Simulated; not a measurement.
# CHClGa (doublet): one geometry, many settings

Aim: run CHClGa (doublet) at one geometry under a spread of methods and options, and see what each costs and gives.

Computed with an electronic-structure code, Gaussian basis. Level: the settings change from run to run.

23 further runs of the same task are left out: 2 for a known fault of the program, 7 that didn't finish, 14 set aside as unsound or not needed.

### 1 The geometry

The geometry is a PBE0/def2-TZVP stationary point (not a proven minimum). No spin-orbit coupling is included. The filled d shell of Ga may be among the frozen orbitals whatever the setting's name suggests; the logs give the count.

4 atoms, charge 0, spin multiplicity 2.

Atoms are counted from 1 here; the program's logs count them from 0.

Bond lengths: Cl1–C2 1.726 Å, C2–Ga3 2.034 Å, C2–H4 1.091 Å. Angles: Cl1–C2–Ga3 113.0°, Cl1–C2–H4 110.2°, Ga3–C2–H4 136.8°.

As a file:

```
Cl    0.0000   -0.2243    1.9932
C     0.0000    0.8739    0.6620
Ga    0.0000   -0.0640   -1.1423
H     0.0000    1.9032    1.0230
```

### 2 CCSD(T) on ROHF/cc-pVDZ

in.yaml reads:

```yaml
crystal:
  periodic: [false, false, false]
  atoms:
    - {symbol: Cl, position_ang: [0.000000, -0.224282, 1.993212]}
    - {symbol: C, position_ang: [0.000000, 0.873891, 0.661996]}
    - {symbol: Ga, position_ang: [0.000000, -0.064009, -1.142342]}
    - {symbol: H, position_ang: [0.000000, 1.903187, 1.023017]}
basis:
  gaussian: {orbitals: cc-pVDZ}
magnetization: {spin_polarized: false, initial_magnetization: 1}
correlation: {method: ccsd_t, electrons: outside_noble_gas}
accuracy: high
```

Started as:

```bash
$ dft run in.yaml --threads 1 --pin off --events-out ev --progress --plain --max-ram 2393MiB
```

The program printed, shortened:

```text
Functional definition: HF
  name "HF"
  cite "Fock, Z. Phys. 61, 126 (1930) doi:10.1007/BF01340294"
  parent pbe
[...]
1394 factors; integrals over basis functions are off by at most 4.4e-9 eV
[...]
mean field -65881.85156922 eV, -2421.1133888461 hartree, gradient 1.6e-8 eV, S^2 0.750000; 5 other end points of the search recorded, 0 dependent functions left out
[...]
determinant -65881.85156922 eV, -2421.1133888461 hartree, with singles and doubles -65890.89748326 eV, -2421.4458200554 hartree
determinant -65879.40534349 eV, -2421.0234917086 hartree, with singles and doubles -65889.10643826 eV, -2421.3800003655 hartree
determinant -65878.37129164 eV, -2420.9854910040 hartree, with singles and doubles -65887.53110393 eV, -2421.3221078969 hartree
20 core orbitals not correlated: weight in the atoms' cores, before any rotation towards them, 0.981 or more for the frozen orbitals, at most 0.016 for the correlated occupied ones
reference -65881.85156922 eV, -2421.1133888461 hartree; 8, 7 occupied and 36, 37 virtual orbitals, 1394 factors
second order -7.97683924 eV of doubles, -0.07148434 eV of singles
cycle   1  -9.04579819 eV  change    1.2e-4 eV  update   1.2e-3
[...]
cycle  22  -9.04632793 eV  change   4.5e-10 eV  update  8.0e-10
perturbative correction -0.25749048 eV, -0.0094626006 hartree
Total energy: -65891.15538763 eV, -2421.4552978661 hartree
```

Run time: 17 s. Hardware: 1 thread of Arm Neoverse V2, shared host.

From the report: correlation -9.3038 eV; T1 0.022; largest double amplitude 0.08.

### 3 MP2 on UHF/6-31G

Edit in.yaml of step 2 so:

```diff
@@ -8,5 +8,5 @@
 basis:
-  gaussian: {orbitals: cc-pVDZ}
-magnetization: {spin_polarized: false, initial_magnetization: 1}
-correlation: {method: ccsd_t, electrons: outside_noble_gas}
+  gaussian: {orbitals: 6-31G}
+magnetization: {spin_polarized: true, initial_magnetization: 1}
+correlation: {method: mp2, electrons: all}
 accuracy: high
```

The command is unchanged.

The program printed:

```text
Functional definition: HF
  name "HF"
  cite "Fock, Z. Phys. 61, 126 (1930) doi:10.1007/BF01340294"
  parent pbe
  exchange = exact_x
  correlation = 0
1004 factors; integrals over basis functions are off by at most 4.3e-9 eV
mean field evaluation 1: about -65871.4094 eV, gradient 7.9e0 eV
mean field evaluation 2: about -65871.4695 eV, gradient 7.9e0 eV
mean field evaluation 4: about -65872.2238 eV, gradient 1.7e0 eV
mean field evaluation 8: about -65872.2824 eV, gradient 1.7e-1 eV
mean field evaluation 16: about -65872.2832 eV, gradient 3.0e-8 eV
mean field evaluation 32: about -65872.0870 eV, gradient 1.6e0 eV
mean field -65872.28324264 eV, -2420.7617593296 hartree, gradient 3.0e-8 eV, S^2 0.766576; 4 other end points of the search recorded, 0 dependent functions left out
reference -65872.28324264 eV, -2420.7617593296 hartree; 28, 27 occupied and 25, 26 virtual orbitals, 1004 factors
second order -9.91028810 eV of doubles, -0.00000000 eV of singles
Total energy: -65882.19353073 eV, -2421.1259556998 hartree
```

Wall time 2 s (1 thread of Arm Neoverse V2, shared host).

From the report: ⟨S²⟩ of the determinant 0.767 (pure doublet: 0.75).

### 4 MP2 on ROHF/def2-SVP

Edit in.yaml of step 3 so:

```diff
@@ -8,5 +8,5 @@
 basis:
-  gaussian: {orbitals: 6-31G}
-magnetization: {spin_polarized: true, initial_magnetization: 1}
-correlation: {method: mp2, electrons: all}
-accuracy: high
+  gaussian: {orbitals: def2-SVP, point_charges: [{charge: -1.00, position_ang: [3.813, -0.895, 0.684]}]}
+magnetization: {spin_polarized: false, initial_magnetization: 1}
+correlation: {method: mp2, electrons: outside_noble_gas}
+scf: {lower_state_search: light}
```

The command is unchanged.

The program printed, shortened:

```text
Functional definition: HF
  name "HF"
  cite "Fock, Z. Phys. 61, 126 (1930) doi:10.1007/BF01340294"
  parent pbe
[...]
678 factors; integrals over basis functions are off by at most 9.3e-4 eV
[...]
mean field -65871.12857284 eV, -2420.7193259972 hartree, gradient 3.0e-6 eV, S^2 0.750000; 2 other end points of the search recorded, 0 dependent functions left out
[...]
20 core orbitals not correlated: weight in the atoms' cores, before any rotation towards them, 0.977 or more for the frozen orbitals, at most 0.020 for the correlated occupied ones
reference -65871.12857284 eV, -2420.7193259972 hartree; 8, 7 occupied and 41, 42 virtual orbitals, 678 factors
second order -7.89427156 eV of doubles, -0.07239567 eV of singles
Total energy: -65879.09524007 eV, -2421.0120956179 hartree
```

It took 3.2 s on 1 thread of Arm Neoverse V2, shared host.

### 5 CASCI(1,4)/STO-3G

in.yaml reads:

```yaml
crystal:
  periodic: [false, false, false]
  atoms:
    - {symbol: Cl, position_ang: [0.000000, -0.224282, 1.993212]}
    - {symbol: C, position_ang: [0.000000, 0.873891, 0.661996]}
    - {symbol: Ga, position_ang: [0.000000, -0.064009, -1.142342]}
    - {symbol: H, position_ang: [0.000000, 1.903187, 1.023017]}
basis:
  gaussian: {orbitals: STO-3G}
magnetization: {spin_polarized: false, initial_magnetization: 1}
correlation: {active_space: {window: {electrons: 1, orbitals: 4}, fixed_orbitals: true}}
```

Launched as before.

The program printed, shortened:

```text
Functional definition: HF
  name "HF"
  cite "Fock, Z. Phys. 61, 126 (1930) doi:10.1007/BF01340294"
  parent pbe
[...]
355 factors; integrals over basis functions are off by at most 3.2e-5 eV
[...]
mean field -65128.93528528 eV, -2393.4442257562 hartree, gradient 1.1e-6 eV, S^2 0.750000; 12 other end points of the search recorded, 0 dependent functions left out
reference -65128.93528528 eV, -2393.4442257562 hartree; 28, 27 occupied and 5, 6 virtual orbitals, 355 factors
state -65128.93528528 eV, -2393.4442257562 hartree
Total energy: -65128.93528528 eV, -2393.4442257562 hartree
```

Run time: 3.2 s. Hardware: 1 thread of Arm Neoverse V2, shared host.

From the report: 3 determinants; active occupations 1.00, 0.00, 0.00, 0.00. With so small a space the active step adds no correlation: the energy is the mean field's.

### 6 MP2 on ROHF/cc-pVDZ

Edit in.yaml of step 5 so:

```diff
@@ -8,4 +8,5 @@
 basis:
-  gaussian: {orbitals: STO-3G}
+  gaussian: {orbitals: cc-pVDZ}
 magnetization: {spin_polarized: false, initial_magnetization: 1}
-correlation: {active_space: {window: {electrons: 1, orbitals: 4}, fixed_orbitals: true}}
+correlation: {method: mp2, electrons: outside_noble_gas}
+accuracy: high
```

Launched as before.

The program printed, shortened:

```text
Functional definition: HF
  name "HF"
  cite "Fock, Z. Phys. 61, 126 (1930) doi:10.1007/BF01340294"
  parent pbe
[...]
1394 factors; integrals over basis functions are off by at most 4.4e-9 eV
[...]
mean field -65881.85156922 eV, -2421.1133888461 hartree, gradient 1.6e-8 eV, S^2 0.750000; 4 other end points of the search recorded, 0 dependent functions left out
[...]
20 core orbitals not correlated: weight in the atoms' cores, before any rotation towards them, 0.981 or more for the frozen orbitals, at most 0.016 for the correlated occupied ones
reference -65881.85156922 eV, -2421.1133888461 hartree; 8, 7 occupied and 36, 37 virtual orbitals, 1394 factors
second order -7.97683924 eV of doubles, -0.07148434 eV of singles
Total energy: -65889.89989280 eV, -2421.4091592823 hartree
```

It took 7.5 s on 1 thread of Arm Neoverse V2, shared host.

### 7 HF/cc-pVDZ

Edit in.yaml of step 6 so:

```diff
@@ -8,5 +8,6 @@
 basis:
-  gaussian: {orbitals: cc-pVDZ}
+  gaussian: {orbitals: cc-pVDZ, fitting: {mean_field: def2-universal-jkfit}}
 magnetization: {spin_polarized: false, initial_magnetization: 1}
-correlation: {method: mp2, electrons: outside_noble_gas}
-accuracy: high
+hamiltonian: {xc: hf}
+scf: {lower_state_search: off}
+output: {forces: true, orbitals: {seedname: orbitals}}
```

Launched as before.

The program printed, shortened:

```text
Functional definition: HF
  name "HF"
  cite "Fock, Z. Phys. 61, 126 (1930) doi:10.1007/BF01340294"
  parent pbe
[...]
487 factors; integrals over basis functions are off by at most 2.4e-1 eV
[...]
mean field -65881.84752522 eV, -2421.1132402317 hartree, gradient 1.5e-6 eV, S^2 0.750000; 0 other end points of the search recorded, 0 dependent functions left out
[...]
reference -65881.84752522 eV, -2421.1132402317 hartree; 28, 27 occupied and 36, 37 virtual orbitals, 487 factors
Total energy: -65881.84752522 eV, -2421.1132402317 hartree
Atom 0 at     0.000000    -0.224282     1.993212 Å, force    -0.000000    -0.643151     0.838746 eV/Å
Atom 1 at     0.000000     0.873891     0.661996 Å, force     0.000000     0.805285    -0.504831 eV/Å
Atom 2 at     0.000000    -0.064009    -1.142342 Å, force     0.000000    -0.061374    -0.245514 eV/Å
Atom 3 at     0.000000     1.903187     1.023017 Å, force    -0.000000    -0.100760    -0.088400 eV/Å
Dipole moment:     0.000000     0.255461    -0.218352 e Å
Checks for a lower state left out: stability, starts, cluster_reference, orbital_swaps, neighbouring_geometries, increment
```

Wall time 0.48 s (1 thread of Arm Neoverse V2, shared host).

### 8 HF/cc-pVDZ

Edit in.yaml of step 7 so:

```diff
@@ -8,6 +8,5 @@
 basis:
-  gaussian: {orbitals: cc-pVDZ, fitting: {mean_field: def2-universal-jkfit}}
+  gaussian: {orbitals: cc-pVDZ}
 magnetization: {spin_polarized: false, initial_magnetization: 1}
 hamiltonian: {xc: hf}
-scf: {lower_state_search: off}
 output: {forces: true, orbitals: {seedname: orbitals}}
```

Launched as before.

The program printed, shortened:

```text
Functional definition: HF
  name "HF"
  cite "Fock, Z. Phys. 61, 126 (1930) doi:10.1007/BF01340294"
  parent pbe
[...]
697 factors; integrals over basis functions are off by at most 1.2e-3 eV
[...]
mean field -65881.85142907 eV, -2421.1133836954 hartree, gradient 2.5e-5 eV, S^2 0.750000; 0 other end points of the search recorded, 0 dependent functions left out
[...]
reference -65881.85142907 eV, -2421.1133836954 hartree; 28, 27 occupied and 36, 37 virtual orbitals, 697 factors
Total energy: -65881.85142907 eV, -2421.1133836954 hartree
Atom 0 at     0.000000    -0.224282     1.993212 Å, force     0.000000    -0.642744     0.838126 eV/Å
Atom 1 at     0.000000     0.873891     0.661996 Å, force     0.000000     0.805704    -0.504689 eV/Å
Atom 2 at     0.000000    -0.064009    -1.142342 Å, force    -0.000000    -0.061736    -0.245441 eV/Å
Atom 3 at     0.000000     1.903187     1.023017 Å, force    -0.000000    -0.101224    -0.087996 eV/Å
Dipole moment:     0.000000     0.255471    -0.218400 e Å
```

Wall time 1.4 s (1 thread of Arm Neoverse V2, shared host).

### 9 CCSD on UHF/def2-SVP

Edit in.yaml of step 8 so:

```diff
@@ -8,5 +8,4 @@
 basis:
-  gaussian: {orbitals: cc-pVDZ}
-magnetization: {spin_polarized: false, initial_magnetization: 1}
-hamiltonian: {xc: hf}
-output: {forces: true, orbitals: {seedname: orbitals}}
+  gaussian: {orbitals: def2-SVP}
+magnetization: {spin_polarized: true, initial_magnetization: 1}
+correlation: {method: ccsd, electrons: outside_noble_gas}
```

The command is unchanged.

The program printed, shortened:

```text
Functional definition: HF
  name "HF"
  cite "Fock, Z. Phys. 61, 126 (1930) doi:10.1007/BF01340294"
  parent pbe
[...]
678 factors; integrals over basis functions are off by at most 1.1e-3 eV
[...]
mean field -65871.08357370 eV, -2420.7176723095 hartree, gradient 2.8e-6 eV, S^2 0.768328; 12 other end points of the search recorded, 0 dependent functions left out
determinant -65871.08357370 eV, -2420.7176723095 hartree, with singles and doubles -65879.93173976 eV, -2421.0428364147 hartree
determinant -65869.33472102 eV, -2420.6534031590 hartree, with singles and doubles -65878.04220048 eV, -2420.9733971267 hartree
determinant -65869.12284731 eV, -2420.6456169437 hartree, with singles and doubles -65878.05716455 eV, -2420.9739470464 hartree
determinant -65869.06685612 eV, -2420.6435593053 hartree, with singles and doubles -65877.35086651 eV, -2420.9479910722 hartree
determinant -65868.73563513 eV, -2420.6313871584 hartree, with singles and doubles -65878.17320478 eV, -2420.9782114461 hartree
determinant -65868.50677366 eV, -2420.6229766545 hartree, with singles and doubles -65877.07762091 eV, -2420.9379494816 hartree
determinant -65868.05082601 eV, -2420.6062208875 hartree, with singles and doubles -65876.84949838 eV, -2420.9295661332 hartree
determinant -65867.66521570 eV, -2420.5920499701 hartree, with singles and doubles -65876.51615629 eV, -2420.9173160374 hartree
20 core orbitals not correlated: weight in the atoms' cores, before any rotation towards them, 0.970 or more for the frozen orbitals, at most 0.026 for the correlated occupied ones
reference -65871.08357370 eV, -2420.7176723095 hartree; 8, 7 occupied and 41, 42 virtual orbitals, 678 factors
second order -7.83138820 eV of doubles, -0.00000000 eV of singles
cycle   1  -8.84839037 eV  change   -2.2e-4 eV  update   1.4e-3
[...]
cycle   9  -8.84912136 eV  change    1.7e-6 eV  update   3.0e-6
Total energy: -65879.93269507 eV, -2421.0428715215 hartree
```

It took 16 s on 1 thread of Arm Neoverse V2, shared host.

From the report: ⟨S²⟩ of the determinant 0.768 (pure doublet: 0.75); correlation -8.8491 eV; T1 0.021; largest double amplitude 0.09.

### 10 HF/cc-pVDZ

Edit in.yaml of step 9 so:

```diff
@@ -8,4 +8,6 @@
 basis:
-  gaussian: {orbitals: def2-SVP}
+  gaussian: {orbitals: cc-pVDZ, point_charges: [{charge: 1.00, position_ang: [4.703, 0.971, -0.967]}]}
 magnetization: {spin_polarized: true, initial_magnetization: 1}
-correlation: {method: ccsd, electrons: outside_noble_gas}
+hamiltonian: {xc: hf}
+scf: {lower_state_search: full}
+output: {forces: true, orbitals: {seedname: orbitals}}
```

Launched as before.

The program printed, shortened:

```text
Functional definition: HF
  name "HF"
  cite "Fock, Z. Phys. 61, 126 (1930) doi:10.1007/BF01340294"
  parent pbe
[...]
697 factors; integrals over basis functions are off by at most 1.0e-3 eV
[...]
mean field -65881.93959354 eV, -2421.1166236802 hartree, gradient 8.8e-6 eV, S^2 0.770760; 4 other end points of the search recorded, 0 dependent functions left out
[...]
reference -65881.93959354 eV, -2421.1166236802 hartree; 28, 27 occupied and 36, 37 virtual orbitals, 697 factors
Total energy: -65881.93959354 eV, -2421.1166236802 hartree
Atom 0 at     0.000000    -0.224282     1.993212 Å, force     0.054698    -0.564559     0.698187 eV/Å
Atom 1 at     0.000000     0.873891     0.661996 Å, force     0.006837     0.668038    -0.425004 eV/Å
Atom 2 at     0.000000    -0.064009    -1.142342 Å, force    -0.002346    -0.038069    -0.204731 eV/Å
Atom 3 at     0.000000     1.903187     1.023017 Å, force    -0.057613    -0.040463    -0.080959 eV/Å
Dipole moment:    -0.257454     0.195974    -0.158069 e Å
```

Wall time 6 s (1 thread of Arm Neoverse V2, shared host).

From the report: ⟨S²⟩ of the determinant 0.771 (pure doublet: 0.75).

### 11 All runs side by side

Where basis and cores are those of an earlier UCCSDT(Q)/cc-pVDZ run (-65891.2047 eV), and the state is the same kind, the miss against it is given.

```tsv
level	correlated	functions	energy (eV)	from UCCSDT(Q) (meV)	time
CCSD(T) on ROHF/cc-pVDZ	outside noble gas	64	-65891.1554	49.3	17 s
MP2 on UHF/6-31G	all	53	-65882.1935		2 s
MP2 on ROHF/def2-SVP (beside a point charge)	outside noble gas	69	-65879.0952		3.2 s
CASCI(1,4)/STO-3G		33	-65128.9353		3.2 s
MP2 on ROHF/cc-pVDZ	outside noble gas	64	-65889.8999	1304.8	7.5 s
HF/cc-pVDZ		64	-65881.8475	9357.2	0.48 s
HF/cc-pVDZ		64	-65881.8514	9353.3	1.4 s
CCSD on UHF/def2-SVP	outside noble gas	69	-65879.9327		16 s
HF/cc-pVDZ (beside a point charge)		64	-65881.9396		6 s
```

### 12 Summary of results

| quantity | value |
| --- | --- |
| runs | 9 |
| quickest | HF/cc-pVDZ, 0.48 s |
| slowest | CCSD(T) on ROHF/cc-pVDZ, 17 s |

Total energies in different bases, with other cores or another treatment of relativity can't be set against each other. CCSD(T) on ROHF/cc-pVDZ took 35 times as long as HF/cc-pVDZ; the jobs differ in more than the method. Among the correlated runs with a miss given, it spans +49 to +1305 meV. Hartree-Fock, CASSCF and CASCI lack dynamic correlation by design.
